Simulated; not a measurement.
**PdSiH₃+ (singlet): inputs that go wrong at distance Si2–H3 = 5.098 Å**

3 inputs are run for PdSiH₃+ (singlet) as typed; the log has to tell whether the result can be used and what must change.

Program: an electronic-structure code, Gaussian basis. Level of theory: the settings change from run to run. These are calculated values, not measurements.

19 further runs of the same task are left out: 3 for a mislabelled method, 9 that didn't finish, 7 set aside as unsound or not needed.

## (1) What is computed

The geometry derives from a PBE0/def2-TZVP stationary point (not a proven minimum). One bond is set to the value named and the two fragments are kept rigid. No spin-orbit coupling is included. Elements past krypton take def2 core potentials.

5 atoms, charge 1, spin multiplicity 1.

Atoms are counted from 1 here; the program's logs count them from 0.

Bond lengths: Pd1–Si2 2.178 Å, Pd1–H5 1.643 Å, Si2–H4 1.477 Å, Si2–H5 1.719 Å. Angles: Si2–Pd1–H5 51.2°, Pd1–Si2–H4 122.5°, Pd1–Si2–H5 48.1°, H4–Si2–H5 115.7°, Pd1–H5–Si2 80.7°.

## (2) Attempt 1

in.yaml reads:

```yaml
crystal:
  periodic: [false, false, false]
  atoms:
    - {symbol: Pd, position_ang: [-0.005780, 0.022225, 0.510030]}
    - {symbol: Si, position_ang: [-0.000223, 0.022225, -1.667592]}
    - {symbol: H, position_ang: [-0.511485, -4.247558, -4.405686]}
    - {symbol: H, position_ang: [-0.148366, 1.259434, -2.460980]}
    - {symbol: H, position_ang: [1.276324, 0.022225, -0.517013]}
basis:
  gaussian: {orbitals: def2-SVP}
total_charge: 1
correlation: {active_space: {ras: {orbitals: [17, 0, 47], electrons: 31, max_holes: 2, max_particles: 2}, fixed_orbitals: true}}
accuracy: high
```

Run with:

```
dft run in.yaml --threads 1 --pin off --events-out ev --progress --plain --max-ram 2393MiB
```

Output:

```text
Functional definition: HF
  name "HF"
  cite "Fock, Z. Phys. 61, 126 (1930) doi:10.1007/BF01340294"
  parent pbe
  exchange = exact_x
  correlation = 0
1310 factors; integrals over basis functions are off by at most 3.6e-9 eV
mean field evaluation 1: about -11325.9287 eV, gradient 7.6e1 eV
mean field evaluation 2: about -11326.1175 eV, gradient 7.6e1 eV
mean field evaluation 4: about -11336.4003 eV, gradient 4.1e1 eV
mean field evaluation 8: about -11347.5030 eV, gradient 2.0e0 eV
mean field evaluation 16: about -11347.7038 eV, gradient 3.0e-1 eV
mean field evaluation 32: about -11334.6071 eV, gradient 4.2e1 eV
mean field evaluation 64: about -11329.7022 eV, gradient 2.3e1 eV
mean field evaluation 96: about -11340.9609 eV, gradient 1.6e1 eV
mean field -11347.70461769 eV, -417.0204529497 hartree, gradient 3.0e-8 eV, S^2 0.000000; 3 other end points of the search recorded, 0 dependent functions left out
reference -11347.70461769 eV, -417.0204529497 hartree; 17, 17 occupied and 47, 47 virtual orbitals, 1310 factors
Error: 31 electrons in 64 orbitals form no window around the highest filled level of the reference
```

Wall time 2.1 s (1 thread of Intel Xeon Platinum 8488C, shared host).

What is wrong: The run stopped with an error. The electron count of the restricted space is wrong. Cure: count the correlated electrons again.

## (3) Attempt 2

in.yaml reads:

```yaml
crystal:
  periodic: [false, false, false]
  atoms:
    - {symbol: Pd, position_ang: [-0.003059, 0.011761, 0.269908]}
    - {symbol: Si, position_ang: [-0.000118, 0.011761, -0.882490]}
    - {symbol: H, position_ang: [-0.270678, -2.247808, -2.331489]}
    - {symbol: H, position_ang: [-0.078515, 0.666492, -1.302351]}
    - {symbol: H, position_ang: [0.675431, 0.011761, -0.273603]}
basis:
  gaussian: {orbitals: def2-SVP}
total_charge: 1
magnetization: {spin_polarized: false}
correlation: {method: mp2, electrons: valence}
accuracy: high
```

Same command.

Output, cut to the lines that bear on the results:

```text
Functional definition: HF
  name "HF"
  cite "Fock, Z. Phys. 61, 126 (1930) doi:10.1007/BF01340294"
  parent pbe
[...]
1309 factors; integrals over basis functions are off by at most 3.7e-9 eV
[...]
mean field -11256.77713942 eV, -413.6789297563 hartree, gradient 3.3e-8 eV, S^2 0.000000; 2 other end points of the search recorded, 0 dependent functions left out; unrestricted orbitals would lower it
[...]
unrestricted determinant -11258.33637135 eV, -413.7362304725 hartree, S^2 0.9263
5 core orbitals not correlated: weight in the atoms' cores, before any rotation towards them, 0.768 or more for the frozen orbitals, at most 0.219 for the correlated occupied ones
reference -11256.77713942 eV, -413.6789297563 hartree; 12, 12 occupied and 47, 47 virtual orbitals, 1309 factors
second order -13.82352806 eV of doubles, -0.00000000 eV of singles
Total energy: -11270.60066749 eV, -414.1869350427 hartree
```

Run time: 1.9 s. Hardware: 1 thread of Intel Xeon Platinum 8488C, shared host.

What is wrong: The run converged, which proves nothing about the input. The coordinates are scaled by the bohr-ångström factor. The shortest distance is 0.78 Å, against 1.48 Å in the geometry of step 1. Its energy belongs to another geometry. Fix: restore the coordinates in ångström.

## (4) Attempt 3

in.yaml reads:

```yaml
crystal:
  periodic: [false, false, false]
  atoms:
    - {symbol: Pd, position_ang: [-0.005780, 0.022225, 0.510030]}
    - {symbol: Si, position_ang: [-0.000223, 0.022225, -1.667592]}
    - {symbol: H, position_ang: [-0.511485, -4.247558, -4.405686]}
    - {symbol: H, position_ang: [-0.148366, 1.259434, -2.460980]}
    - {symbol: H, position_ang: [1.276324, 0.022225, -0.517013]}
basis:
  gaussian: {orbitals: def2-SVP}
total_charge: 1
correlation: {active_space: {ras: {orbitals: [8, 0, 47], electrons: 13, max_holes: 2, max_particles: 2}, fixed_orbitals: true}}
```

Launched as before.

Output:

```text
Functional definition: HF
  name "HF"
  cite "Fock, Z. Phys. 61, 126 (1930) doi:10.1007/BF01340294"
  parent pbe
  exchange = exact_x
  correlation = 0
654 factors; integrals over basis functions are off by at most 1.1e-3 eV
mean field evaluation 1: about -11326.0176 eV, gradient 7.6e1 eV
mean field evaluation 2: about -11326.1365 eV, gradient 7.6e1 eV
mean field evaluation 4: about -11336.4342 eV, gradient 4.1e1 eV
mean field evaluation 8: about -11347.5048 eV, gradient 2.0e0 eV
mean field evaluation 16: about -11347.7039 eV, gradient 2.6e-1 eV
mean field evaluation 32: about -11332.2542 eV, gradient 1.8e1 eV
mean field evaluation 64: about -11329.2635 eV, gradient 3.7e1 eV
mean field evaluation 96: about -11332.3549 eV, gradient 1.3e1 eV
mean field -11347.70451353 eV, -417.0204491219 hartree, gradient 1.8e-6 eV, S^2 0.000000; 3 other end points of the search recorded, 0 dependent functions left out
reference -11347.70451353 eV, -417.0204491219 hartree; 17, 17 occupied and 47, 47 virtual orbitals, 654 factors
Error: 13 electrons in 55 orbitals form no window around the highest filled level of the reference
```

It took 1.4 s on 1 thread of Intel Xeon Platinum 8488C, shared host.

What is wrong: The run stopped with an error. The electron count of the restricted space is wrong. To mend it, count the correlated electrons again.

## (5) How the runs ended

| attempt | level | ended | cause | time |
| --- | --- | --- | --- | --- |
| 1 | CISD/def2-SVP | stopped by an error | the electron count of the restricted space is wrong | 2.1 s |
| 2 | MP2 on RHF/def2-SVP | converged | the coordinates are scaled by the bohr-ångström factor | 1.9 s |
| 3 | CISD/def2-SVP | stopped by an error | the electron count of the restricted space is wrong | 1.4 s |

2 stopped by an error, 1 converged. The input that converges on a wrong geometry or spin is the dangerous one: no error points at it, so geometry and ⟨S²⟩ have to be checked.
